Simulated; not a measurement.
# Cu on Pd (Palladium) (111), part 3 of 4

The task, for Pd (Palladium): cut and relax a (111) slab, then compare the adsorption sites of Cu.

DFT PBE+D3(BJ), scalar-relativistic, plane waves, PAW. The steps go on from the part before.

## (5) Start: Cu, hollow (nearest Pd)

File input.yaml:

```yaml
crystal:
  lattice:
    - [2.75027239, 0.0, 0.0]
    - [-1.375136195, 2.3818057571, 0.0]
    - [0.0, 0.0, 25.7367640092]
  atoms:
    - { symbol: Pd, position: [0.6666666667, 0.3333333333, 0.3302668508] }
    - { symbol: Pd, position: [0.3333333333, 0.6666666667, 0.4175190012] }
    - { symbol: Pd, position: [0.0, 0.0, 0.5046259866] }
    - { symbol: Pd, position: [0.6666666667, 0.3333333333, 0.5928705525] }
    - { symbol: Cu, position: [0.0, 0.0, 0.6783513845] }
basis:
  ecutwfc: 420
kpoints:
  mp_grid: { grid: [12, 12, 1] }
hamiltonian:
  xc: pbe
  dispersion: d3bj
scf:
  occupations: { method: gaussian, width: 0.1 }
output:
  forces: true
  eigenvalues: true
relax:
  adjacent_minimum: "off"
  f_tol: 0.03
  max_steps: 70
  constraints: [{ sites: [0, 1] }]
efield:
  axis: 3
  dipole_correction: true
```

On the command line:

```sh
> dft run input.yaml --threads 2 --pin off --max-ram 5120MiB --backend cpu --events-out ev --progress --plain --runs-dir out
```

The log of the run:

```text
Warning: RAYON_NUM_THREADS=2 ignored (pool sized by the plan → 2); use --threads N
Engine: dft, aarch64-unknown-linux-gnu
Pseudopotentials: kind: paw
Pseudopotential: Pd, paw, valence charge 18, recommended cutoff 420 eV (normal), Pd.paw
Pseudopotential: Cu, paw, valence charge 19, recommended cutoff 420 eV (normal), Cu.paw
Functional definition: PBE
  parameter kappa = 0.804
  parameter beta = 0.06672455060314922
  exchange = pbe_x(kappa = kappa, mu = beta*pi^2/3)
  correlation = pbe_c(beta = beta)
Crystal: 5 atoms, lattice volume = 168.592 Å³
Basis set: ecut = 420 eV, 3321 PW (Γ), exchange–correlation on 40×40×360 points (8 copies of the dense FFT grid, shifted against one another)
Bands: 55, of which v1, the nominal top of the filled ones, is band 46 counted from 1 (45 counted from 0)
Symmetry: 6 space group operations
Space group: P3m1 (ITA 156), of the structure as read, at distance tolerance 5.5e-5 Å
k-points: 19 of 144 (time reversal used)
Non-local potential: Pd, projectors of the file, l = 0: 2, l = 1: 2, l = 2: 2, l = 3: 1
Non-local potential: Cu, projectors of the file, l = 0: 3, l = 1: 2, l = 2: 3, l = 3: 1
PAW form: soft (Blöchl's): semilocal exchange-correlation on the pseudo side does not see the compensation charge
PAW one-centre angular grid: Pd, 590 points (default); XC on 64 Gauss nodes
PAW one-centre angular grid: Cu, 590 points (default); XC on 64 Gauss nodes
Initial density: superposition of atomic densities (neutral atoms: chi_scale 0, normalization atom), corrected by the library's trained network
Initial wavefunctions: pseudopotential atomic-orbital guess
Functional: x = pbe(κ = 0.804, μ = 0.2195149727645171), c = pbe(β = 0.06672455060314922)
SCF iter   1: F=—  HF=-34518.027815 eV  |F-HF|=—  |Δ(HF+E_count)|=         —  Δρ=9.89e-3  dr2=1.26e0  ethr=1.77e-3  p=0.018 e·Å  D=1.97e-2 V/Å  ΔV_dip=-0.51 eV  dr2_dipole=5.19e-2  V_vac-E_F(+/−)=4.44/4.95 eV  ⟨swp⟩=8.3  Hψ=4461  notcnv=0  defer=12
efield: sawtooth ramp at fractional position 0.9543 (placed from the atoms, in the widest stretch of the axis that holds none; the zero of the levels goes with the place), width 0.1000; the density the first Hamiltonian is built on has a dipole p = 0.018 e·Å; the dipole correction subtracts the counter field D = 1.97e-2 V/Å, which shifts the + side's vacuum level by -0.51 eV against the − side's; the planar-averaged density in the ramp window peaks in size at 5.3e-5 e/Å³
preconditioner: auto → LDOS  [metal: Δε(μ)=0.024 eV  Ē_g=7.341 eV  σ=0.100 eV  W_gap=0.13  n_scr=20 (ndim 8)  ℏωp=20.4 eV  f_vac=0.530  D(μ)=8.27/eV (n_scr^D=90)  β→1.0]
SCF iter   2: F=—  HF=-34518.034082 eV  |F-HF|=—  |Δ(HF+E_count)|=   6.27e-3  Δρ=1.20e-2  dr2=6.00e-1  ethr=1.38e-3  p=0.016 e·Å  D=1.73e-2 V/Å  ΔV_dip=-0.45 eV  dr2_dipole=2.09e-1  V_vac-E_F(+/−)=4.88/5.32 eV  ⟨swp⟩=2.4  Hψ=1341  notcnv=0  defer=54
SCF iter   3: F=—  HF=-34518.006606 eV  |F-HF|=—  |Δ(HF+E_count)|=   2.75e-2  Δρ=4.59e-3  dr2=1.32e-1  ethr=6.60e-4  p=0.014 e·Å  D=1.54e-2 V/Å  ΔV_dip=-0.40 eV  dr2_dipole=4.71e-2  V_vac-E_F(+/−)=4.83/5.23 eV  ⟨swp⟩=2.0  Hψ=1133  notcnv=0  defer=53
SCF iter   4: F=—  HF=-34518.009914 eV  |F-HF|=—  |Δ(HF+E_count)|=   3.31e-3  Δρ=4.60e-3  dr2=1.06e-1  ethr=1.45e-4  p=0.027 e·Å  D=2.90e-2 V/Å  ΔV_dip=-0.75 eV  dr2_dipole=3.81e-3  V_vac-E_F(+/−)=4.44/5.19 eV  ⟨swp⟩=1.9  Hψ=1335  notcnv=0  defer=46
SCF iter   5: F=—  HF=-34518.002435 eV  |F-HF|=—  |Δ(HF+E_count)|=   7.48e-3  Δρ=1.15e-3  dr2=8.57e-3  ethr=1.17e-4  p=0.021 e·Å  D=2.25e-2 V/Å  ΔV_dip=-0.58 eV  dr2_dipole=1.54e-3  V_vac-E_F(+/−)=4.64/5.22 eV  ⟨swp⟩=2.0  Hψ=1251  notcnv=0  defer=46
SCF iter   6: F=—  HF=-34518.002951 eV  |F-HF|=—  |Δ(HF+E_count)|=   5.16e-4  Δρ=1.07e-3  dr2=3.86e-3  ethr=9.42e-6  p=0.021 e·Å  D=2.26e-2 V/Å  ΔV_dip=-0.58 eV  dr2_dipole=3.22e-4  V_vac-E_F(+/−)=4.68/5.26 eV  ⟨swp⟩=2.0  Hψ=1543  notcnv=0  defer=46
SCF iter   7: F=—  HF=-34518.002489 eV  |F-HF|=—  |Δ(HF+E_count)|=   4.62e-4  Δρ=3.75e-4  dr2=8.82e-4  ethr=4.24e-6  p=0.020 e·Å  D=2.12e-2 V/Å  ΔV_dip=-0.54 eV  dr2_dipole=3.85e-4  V_vac-E_F(+/−)=4.68/5.23 eV  ⟨swp⟩=2.0  Hψ=1458  notcnv=0  defer=46
SCF iter   8: F=—  HF=-34518.002483 eV  |F-HF|=—  |Δ(HF+E_count)|=   6.32e-6  Δρ=1.79e-4  dr2=1.43e-4  ethr=9.69e-7  p=0.020 e·Å  D=2.14e-2 V/Å  ΔV_dip=-0.55 eV  dr2_dipole=1.78e-5  V_vac-E_F(+/−)=4.68/5.23 eV  ⟨swp⟩=1.6  Hψ=1085  notcnv=0  defer=45
SCF iter   9: F=—  HF=-34518.002487 eV  |F-HF|=—  |Δ(HF+E_count)|=   3.90e-6  Δρ=1.04e-4  dr2=4.66e-5  ethr=1.57e-7  p=0.020 e·Å  D=2.13e-2 V/Å  ΔV_dip=-0.55 eV  dr2_dipole=1.76e-7  V_vac-E_F(+/−)=4.68/5.23 eV  ⟨swp⟩=1.9  Hψ=1389  notcnv=0  defer=45
SCF iter  10: F=-34518.002477 eV  HF=-34518.002487 eV  |F-HF|=1.02e-5  |Δ(HF+E_count)|=   1.42e-8  Δρ=5.34e-5  dr2=1.20e-5  ethr=2.47e-8  p=0.020 e·Å  D=2.13e-2 V/Å  ΔV_dip=-0.55 eV  dr2_dipole=1.67e-6  V_vac-E_F(+/−)=4.68/5.23 eV  ⟨swp⟩=14.1  Hψ=4610  notcnv=0
SCF 1 converged in 10 iterations: F = -34518.002477 eV  dr2 = 1.20e-5
relax step   1: F+E_penalty+E_count = -34518.00247671 eV  Δ(F+E_penalty+E_count) = +0.000e0 eV  max|allowed force component| = 5.923e-1 eV/Å  Δτ_max = 0.0000 Å  (10 SCF iters, dr2 threshold 2.25e-5 eV, accepted)
Initial density: handed on by an earlier stage of this run
Initial wavefunctions: those handed on with the density
iter 1 solved again at ethr=5.21e-5 eV; its pass at ethr=3.10e-3 eV (dr2=4.75e-2 eV) is discarded
SCF iter   1: F=—  HF=-34518.054834 eV  |F-HF|=—  |Δ(HF+E_count)|=         —  Δρ=6.61e-3  dr2=4.32e-2  ethr=5.21e-5  p=0.020 e·Å  D=2.13e-2 V/Å  ΔV_dip=-0.55 eV  dr2_dipole=4.59e-4  V_vac-E_F(+/−)=4.69/5.24 eV  ⟨swp⟩=2.0  Hψ=3994  notcnv=0  defer=47
efield: sawtooth ramp at fractional position 0.9543 (handed on by an earlier solve), width 0.1000; the density the first Hamiltonian is built on has a dipole p = 0.020 e·Å; the dipole correction subtracts the counter field D = 2.13e-2 V/Å, which shifts the + side's vacuum level by -0.55 eV against the − side's; the planar-averaged density in the ramp window peaks in size at 9.6e-6 e/Å³
preconditioner: auto → LDOS  [metal: Δε(μ)=0.016 eV  Ē_g=7.405 eV  σ=0.100 eV  W_gap=0.09  n_scr=20 (ndim 8)  ℏωp=20.4 eV  f_vac=0.535  D(μ)=8.86/eV (n_scr^D=102)  β→1.0]
SCF iter   2: F=—  HF=-34518.063532 eV  |F-HF|=—  |Δ(HF+E_count)|=   8.70e-3  Δρ=7.81e-3  dr2=1.02e-1  ethr=4.75e-5  p=0.011 e·Å  D=1.16e-2 V/Å  ΔV_dip=-0.30 eV  dr2_dipole=9.85e-3  V_vac-E_F(+/−)=4.97/5.26 eV  ⟨swp⟩=2.4  Hψ=1989  notcnv=0  defer=47  recentre
SCF iter   3: F=—  HF=-34518.048881 eV  |F-HF|=—  |Δ(HF+E_count)|=   1.47e-2  Δρ=4.39e-3  dr2=2.11e-2  ethr=4.75e-5  p=0.023 e·Å  D=2.51e-2 V/Å  ΔV_dip=-0.65 eV  dr2_dipole=2.49e-3  V_vac-E_F(+/−)=4.60/5.25 eV  ⟨swp⟩=2.4  Hψ=2078  notcnv=0  defer=48
SCF iter   4: F=—  HF=-34518.045061 eV  |F-HF|=—  |Δ(HF+E_count)|=   3.82e-3  Δρ=5.07e-4  dr2=7.14e-4  ethr=2.32e-5  p=0.021 e·Å  D=2.28e-2 V/Å  ΔV_dip=-0.59 eV  dr2_dipole=2.19e-4  V_vac-E_F(+/−)=4.67/5.25 eV  ⟨swp⟩=2.0  Hψ=1827  notcnv=0  defer=49
SCF iter   5: F=—  HF=-34518.045049 eV  |F-HF|=—  |Δ(HF+E_count)|=   1.24e-5  Δρ=1.56e-4  dr2=3.54e-4  ethr=7.85e-7  p=0.021 e·Å  D=2.26e-2 V/Å  ΔV_dip=-0.58 eV  dr2_dipole=1.63e-4  V_vac-E_F(+/−)=4.67/5.25 eV  ⟨swp⟩=2.3  Hψ=1472  notcnv=0  defer=49
SCF iter   6: F=—  HF=-34518.045078 eV  |F-HF|=—  |Δ(HF+E_count)|=   2.94e-5  Δρ=1.19e-4  dr2=8.42e-5  ethr=3.89e-7  p=0.021 e·Å  D=2.25e-2 V/Å  ΔV_dip=-0.58 eV  dr2_dipole=3.95e-5  V_vac-E_F(+/−)=4.67/5.25 eV  ⟨swp⟩=1.1  Hψ=993  notcnv=0  defer=49
SCF iter   7: F=-34518.045074 eV  HF=-34518.045081 eV  |F-HF|=7.90e-6  |Δ(HF+E_count)|=   3.18e-6  Δρ=3.42e-5  dr2=6.83e-6  ethr=2.41e-8  p=0.021 e·Å  D=2.23e-2 V/Å  ΔV_dip=-0.57 eV  dr2_dipole=2.69e-6  V_vac-E_F(+/−)=4.68/5.25 eV  ⟨swp⟩=11.8  Hψ=4962  notcnv=0
SCF 2 converged in 7 iterations: F = -34518.045074 eV  dr2 = 6.83e-6
relax step   2: F+E_penalty+E_count = -34518.04507360 eV  Δ(F+E_penalty+E_count) = -4.260e-2 eV  max|allowed force component| = 2.420e-2 eV/Å  Δτ_max = 0.1110 Å  (7 SCF iters, dr2 threshold 2.19e-5 eV, accepted)
iter 1 solved again at ethr=7.41e-9 eV; its pass at ethr=3.10e-3 eV (dr2=6.75e-6 eV) is discarded
SCF iter   1: F=—  HF=-34518.045074 eV  |F-HF|=—  |Δ(HF+E_count)|=         —  Δρ=3.42e-5  dr2=6.76e-6  ethr=7.41e-9  p=0.021 e·Å  D=2.23e-2 V/Å  ΔV_dip=-0.57 eV  dr2_dipole=2.66e-6  V_vac-E_F(+/−)=4.68/5.25 eV  ⟨swp⟩=1.0  Hψ=2584  notcnv=0
efield: sawtooth ramp at fractional position 0.9543 (handed on by an earlier solve), width 0.1000; the density the first Hamiltonian is built on has a dipole p = 0.021 e·Å; the dipole correction subtracts the counter field D = 2.23e-2 V/Å, which shifts the + side's vacuum level by -0.57 eV against the − side's; the planar-averaged density in the ramp window peaks in size at 9.3e-6 e/Å³
preconditioner: auto → LDOS  [metal: Δε(μ)=0.014 eV  Ē_g=7.418 eV  σ=0.100 eV  W_gap=0.08  n_scr=20 (ndim 8)  ℏωp=20.4 eV  f_vac=0.535  D(μ)=8.89/eV (n_scr^D=102)  β→1.0]
SCF iter   2: F=—  HF=-34518.045083 eV  |F-HF|=—  |Δ(HF+E_count)|=   9.05e-6  Δρ=4.42e-5  dr2=6.65e-6  ethr=7.41e-9  p=0.021 e·Å  D=2.22e-2 V/Å  ΔV_dip=-0.57 eV  dr2_dipole=3.64e-8  V_vac-E_F(+/−)=4.68/5.25 eV  ⟨swp⟩=2.0  Hψ=1471  notcnv=0
SCF iter   3: F=—  HF=-34518.045083 eV  |F-HF|=—  |Δ(HF+E_count)|=   9.54e-7  Δρ=2.46e-5  dr2=1.90e-6  ethr=7.30e-9  p=0.021 e·Å  D=2.23e-2 V/Å  ΔV_dip=-0.57 eV  dr2_dipole=8.12e-7  V_vac-E_F(+/−)=4.68/5.25 eV  ⟨swp⟩=2.0  Hψ=1447  notcnv=0
SCF iter   4: F=—  HF=-34518.045083 eV  |F-HF|=—  |Δ(HF+E_count)|=   1.22e-8  Δρ=1.32e-5  dr2=3.53e-7  ethr=2.09e-9  p=0.021 e·Å  D=2.22e-2 V/Å  ΔV_dip=-0.57 eV  dr2_dipole=1.87e-8  V_vac-E_F(+/−)=4.68/5.25 eV  ⟨swp⟩=2.0  Hψ=1277  notcnv=0
iter 5 did not close the SCF: its close was put off until two iterations running show no level that it waits for move by more than its bar (scf_convergence_deferred on its scf_iter line)
SCF iter   5: F=-34518.045083 eV  HF=-34518.045082 eV  |F-HF|=4.21e-9  |Δ(HF+E_count)|=   1.85e-8  Δρ=2.90e-6  dr2=2.18e-8  ethr=1.10e-10  p=0.021 e·Å  D=2.22e-2 V/Å  ΔV_dip=-0.57 eV  dr2_dipole=9.53e-10  V_vac-E_F(+/−)=4.68/5.25 eV  ⟨swp⟩=7.8  Hψ=4730  notcnv=0
iter 6 did not close the SCF: its close was put off until two iterations running show no level that it waits for move by more than its bar (scf_convergence_deferred on its scf_iter line)
SCF iter   6: F=-34518.045083 eV  HF=-34518.045083 eV  |F-HF|=1.16e-8  |Δ(HF+E_count)|=   7.43e-9  Δρ=1.23e-6  dr2=5.24e-9  ethr=2.40e-11  p=0.021 e·Å  D=2.22e-2 V/Å  ΔV_dip=-0.57 eV  dr2_dipole=2.82e-13  V_vac-E_F(+/−)=4.68/5.25 eV  ⟨swp⟩=3.6  Hψ=3282  notcnv=0
SCF iter   7: F=-34518.045083 eV  HF=-34518.045083 eV  |F-HF|=2.84e-9  |Δ(HF+E_count)|=   1.12e-8  Δρ=6.72e-7  dr2=2.26e-9  ethr=5.76e-12  p=0.021 e·Å  D=2.22e-2 V/Å  ΔV_dip=-0.57 eV  dr2_dipole=4.25e-13  V_vac-E_F(+/−)=4.68/5.25 eV  ⟨swp⟩=3.7  Hψ=2968  notcnv=0
SCF 3 converged in 7 iterations: F = -34518.045083 eV  dr2 = 2.26e-9
relax step   3: F+E_penalty+E_count = -34518.04508252 eV  Δ(F+E_penalty+E_count) = -8.922e-6 eV  max|allowed force component| = 2.433e-2 eV/Å  Δτ_max = 0.0000 Å  (7 SCF iters, accepted)
SCF converged after 7 iterations
Free energy (F): -34518.045083 eV
Harris-Foulkes:  -34518.045083 eV  (|F-HF|=2.84e-9)
Internal energy: -34518.000636 eV  (E = F + TS)
E sigma→0 (E₀):  -34518.022859 eV
Entropy (-TS):   -0.044446 eV (-8.889 meV/atom)
Fermi energy:    5.229266 eV
Dipole field:    D = 0.022249 V/Å  (p = 0.020729 e·Å, saw-weighted, corrected)
Work function:   Φ+ = 4.6797 eV   Φ− = 5.2523 eV
Levels:          The Fermi level and band energies are counted from a zero that moves with the ramp; work functions are not
--- Per-component energies (eV) ---
  E_band       = -2146.430730
  E_kinetic    = 2354.505623
  E_local      = -172266.000099  (includes V_loc(G=0)·N_el)
  E_nonlocal   = 1265.251708
  E_hartree    = 84619.865504
  E_xc         = -761.888243
  E_vxc        = -958.754135  (∫ρ·V_xc dr)
  E_paw        = -16670.093778  (= ΣΔE_a)
  E_vpaw       = -1781.081873  (= ΣTr[D̂ρ^β])
  E_aug_tail   = 0.001192  (compensation charges beyond the density's cutoff)
  E_efield     = 0.000231  (sawtooth field / dipole correction)
  E_vefield    = -0.088974  (∫n·V_field dr)
  E_ewald      = 66942.900495
  E_disp       = -2.543270  (pairwise vdW)
  E_smearing   = -0.044446  (= −TS)
  E_closure    = 0.000000  (closes the sum)
  Σ components = -34518.045083   (vs F -34518.045083, Δ=0.00e0)
--- Forces (eV/Å), atoms counted from 1 ---
  atom   1  Pd    -0.00000000    -0.00000000    -0.16359288
  atom   2  Pd     0.00000000    -0.00000000     0.19190278
  atom   3  Pd    -0.00000000    -0.00000000    -0.02433431
  atom   4  Pd    -0.00000000     0.00000000     0.00486390
  atom   5  Cu    -0.00000000    -0.00000000    -0.00884176
  max |Σ_I F_I| component: 2.28e-6 eV/Å
--- Band table (eV; the first three rows and the last of 19) ---
  k-point 0: bands = ["-106.4024", "-78.8506", "-78.8315", "-78.8015", "-78.4897", "-63.7884", "-63.7884", "-63.7596", "-44.6856", "-44.5562", "-44.4155", "-44.4155", "-44.4058", "-44.4058", "-44.4028", "-44.3679", "-44.3679", "-44.1412", "-44.1412", "-44.0273", "-1.7497", "-1.0223", "-0.0834", "0.2147", "0.3627", "2.3360", "2.4436", "2.4436", "2.5508", "2.5787", "2.5787", "2.6055", "2.6055", "2.8812", "2.8812", "3.1598", "3.1785", "3.1785", "3.7556", "3.7556", "3.8663", "4.0942", "4.0942", "4.3323", "4.3323", "4.7262", "4.7262", "5.1298", "5.1298", "5.6121", "6.4649", "9.7440", "10.3931", "10.9404", "12.1944"]
  k-point 1: bands = ["-106.4022", "-78.8478", "-78.8289", "-78.7995", "-78.4872", "-63.7907", "-63.7890", "-63.7593", "-44.6792", "-44.5556", "-44.4375", "-44.4332", "-44.4216", "-44.4111", "-44.3971", "-44.3873", "-44.3723", "-44.1621", "-44.1463", "-44.0252", "-1.5349", "-0.8189", "0.1082", "0.3906", "0.5270", "2.2222", "2.3083", "2.3462", "2.5254", "2.5812", "2.6612", "2.6810", "2.7464", "2.8187", "3.0103", "3.0824", "3.1608", "3.2246", "3.5270", "3.6755", "3.7172", "4.0361", "4.0450", "4.3472", "4.3481", "4.5105", "4.7335", "5.0604", "5.1398", "6.1952", "7.2302", "9.9298", "10.5861", "11.1114", "12.3807"]
  k-point 2: bands = ["-106.4017", "-78.8402", "-78.8218", "-78.7941", "-78.4806", "-63.7969", "-63.7906", "-63.7586", "-44.6622", "-44.5595", "-44.4956", "-44.4885", "-44.4385", "-44.4382", "-44.4255", "-44.3977", "-44.3846", "-44.2186", "-44.1604", "-44.0199", "-0.9375", "-0.2814", "0.5592", "0.8033", "0.9426", "1.8415", "2.0426", "2.1317", "2.3289", "2.5261", "2.7911", "2.8377", "2.8995", "2.9566", "3.1389", "3.1439", "3.2572", "3.2702", "3.4385", "3.4810", "3.6866", "3.7648", "3.9933", "4.0840", "4.3582", "4.5993", "4.7444", "5.1627", "5.6926", "7.1872", "8.5487", "10.4852", "11.1662", "11.6147", "12.9400"]
  k-point 18: bands = ["-106.3989", "-78.8036", "-78.7856", "-78.7698", "-78.4485", "-63.8124", "-63.8123", "-63.7553", "-44.6622", "-44.6543", "-44.6534", "-44.6298", "-44.6089", "-44.5982", "-44.5095", "-44.4591", "-44.4478", "-44.3601", "-44.3439", "-43.9961", "1.0664", "1.1441", "1.1688", "1.4739", "1.5686", "1.6543", "1.7409", "1.9169", "1.9222", "2.3947", "2.5557", "2.7959", "2.9703", "2.9903", "3.1753", "3.2394", "3.5492", "3.7932", "4.0321", "4.1604", "4.2094", "4.7277", "4.9506", "4.9593", "5.0223", "9.8828", "10.0946", "10.3821", "11.5242", "11.7975", "11.9927", "12.5994", "12.6301", "13.2492", "14.1945"]
--- Relaxed structure (3 steps of the walk, 3 accepted, 0 SCFs on fresh bases) ---
  F+E_penalty+E_count = -34518.04508252 eV   max|allowed force component| = 2.433e-2 eV/Å
  atoms:
    - { symbol: Pd, position: [0.6666666666666666, 0.3333333333333333, 0.33026685079999996] }
    - { symbol: Pd, position: [0.3333333333333333, 0.6666666666666667, 0.4175190012] }
    - { symbol: Pd, position: [-2.3073470149792713e-17, -1.4802973661453342e-17, 0.5052143656537686] }
    - { symbol: Pd, position: [0.6666666666666666, 0.3333333333333333, 0.5937546902439002] }
    - { symbol: Cu, position: [-2.8165561284489167e-17, -1.4802973661453342e-17, 0.6740385039468542] }
```

Wall time 54 s (2 threads of Arm Neoverse N1, shared host); peak memory 0.49 GiB.

The steps of the relaxation:

```csv
step,E - E(step 1) (eV/cell),largest force component (eV/Å)
1,0.0000,0.5923
2,-0.0426,0.0242
3,-0.0426,0.0243
```

Step 1 is the start.

This gives work function 4.68 eV (top face), 5.25 eV (bottom face); dipole along +c 0.021 e·Å per cell.

## (6) Start: Cu, bridge (Pd-Pd)

Edit input.yaml of step 5 so:

```diff
@@ -10,3 +10,3 @@
     - { symbol: Pd, position: [0.6666666667, 0.3333333333, 0.5928705525] }
-    - { symbol: Cu, position: [0.0, 0.0, 0.6783513845] }
+    - { symbol: Cu, position: [0.1666666667, -0.1666666667, 0.6837910738] }
 basis:
```

On the command line:

```sh
> dft run input.yaml --threads 2 --pin off --max-ram 5120MiB --backend cpu --events-out ev --progress --plain --runs-dir out
```

The log of the run:

```text
[... 160 lines left out ...]
SCF 10 converged in 10 iterations: F = -34518.061926 eV  dr2 = 8.41e-8
relax step  10: F+E_penalty+E_count = -34518.06192593 eV  Δ(F+E_penalty+E_count) = -1.027e-3 eV  max|allowed force component| = 7.972e-3 eV/Å  Δτ_max = 0.0694 Å  (10 SCF iters, accepted)
SCF converged after 10 iterations
Free energy (F): -34518.061926 eV
Harris-Foulkes:  -34518.061926 eV  (|F-HF|=1.04e-8)
Internal energy: -34518.019832 eV  (E = F + TS)
E sigma→0 (E₀):  -34518.040879 eV
Entropy (-TS):   -0.042094 eV (-8.419 meV/atom)
Fermi energy:    5.247397 eV
Dipole field:    D = 0.022529 V/Å  (p = 0.020990 e·Å, saw-weighted, corrected)
Work function:   Φ+ = 4.6562 eV   Φ− = 5.2360 eV
Levels:          The Fermi level and band energies are counted from a zero that moves with the ramp; work functions are not
--- Per-component energies (eV) ---
  E_band       = -2146.406951
  E_kinetic    = 2354.659914
  E_local      = -172729.300835  (includes V_loc(G=0)·N_el)
  E_nonlocal   = 1265.037510
  E_hartree    = 84851.427113
  E_xc         = -761.993723
  E_vxc        = -958.898267  (∫ρ·V_xc dr)
  E_paw        = -16669.930626  (= ΣΔE_a)
  E_vpaw       = -1780.788124  (= ΣTr[D̂ρ^β])
  E_aug_tail   = 0.001169  (compensation charges beyond the density's cutoff)
  E_efield     = 0.000236  (sawtooth field / dipole correction)
  E_vefield    = 0.065968  (∫n·V_field dr)
  E_ewald      = 67174.626453
  E_disp       = -2.547043  (pairwise vdW)
  E_smearing   = -0.042094  (= −TS)
  E_closure    = -0.000000  (closes the sum)
  Σ components = -34518.061926   (vs F -34518.061926, Δ=0.00e0)
--- Forces (eV/Å), atoms counted from 1 ---
  atom   1  Pd     0.00250758    -0.00144775    -0.15859030
  atom   2  Pd    -0.01090692     0.00629712     0.15657996
  atom   3  Pd     0.00491554    -0.00283799     0.00648437
  atom   4  Pd     0.00797226    -0.00460279    -0.00785610
  atom   5  Cu    -0.00444103     0.00256403     0.00337786
  max |Σ_I F_I| component: 4.74e-5 eV/Å
--- Band table (eV; the first three rows and the last of 43) ---
  k-point 0: bands = ["-106.4257", "-78.8415", "-78.8294", "-78.8015", "-78.4724", "-63.8088", "-63.8087", "-63.7872", "-44.6862", "-44.5553", "-44.4112", "-44.4100", "-44.4059", "-44.3966", "-44.3952", "-44.3642", "-44.3640", "-44.1235", "-44.1227", "-44.0131", "-1.7570", "-1.0207", "-0.0803", "0.2216", "0.3602", "2.3406", "2.4503", "2.4513", "2.5526", "2.5537", "2.5623", "2.6185", "2.6198", "2.8934", "2.8944", "3.1491", "3.1525", "3.1544", "3.8279", "3.8340", "3.8707", "4.0445", "4.0661", "4.2837", "4.2853", "4.7488", "4.7493", "5.1428", "5.1520", "5.6201", "6.4768", "9.7388", "10.3905", "10.9314", "12.1893"]
[... 3 lines left out ...]
--- Relaxed structure (10 steps of the walk, 10 accepted, 0 SCFs on fresh bases) ---
  F+E_penalty+E_count = -34518.06192593 eV   max|allowed force component| = 7.972e-3 eV/Å
  atoms:
    - { symbol: Pd, position: [0.6666666666999999, 0.3333333332999999, 0.33026685079999996] }
    - { symbol: Pd, position: [0.3333333333, 0.6666666666999999, 0.4175190012] }
    - { symbol: Pd, position: [-0.002461832575891689, 0.0024618325758916874, 0.5050630451549735] }
    - { symbol: Pd, position: [0.6630609337581234, 0.3369390662418765, 0.5934393369554825] }
    - { symbol: Cu, position: [0.33071823463886485, -0.3307182346388648, 0.6733415972791271] }
```

It took 6.2 min on 2 threads of Arm Neoverse N1, shared host; peak memory 0.7 GiB.

Over 10 steps the energy fell by 0.194 eV, and no atom moved more than 0.83 Å.

From the log: work function 4.66 eV (top face), 5.24 eV (bottom face); dipole along +c 0.021 e·Å per cell.

[end of part 3 of 4]
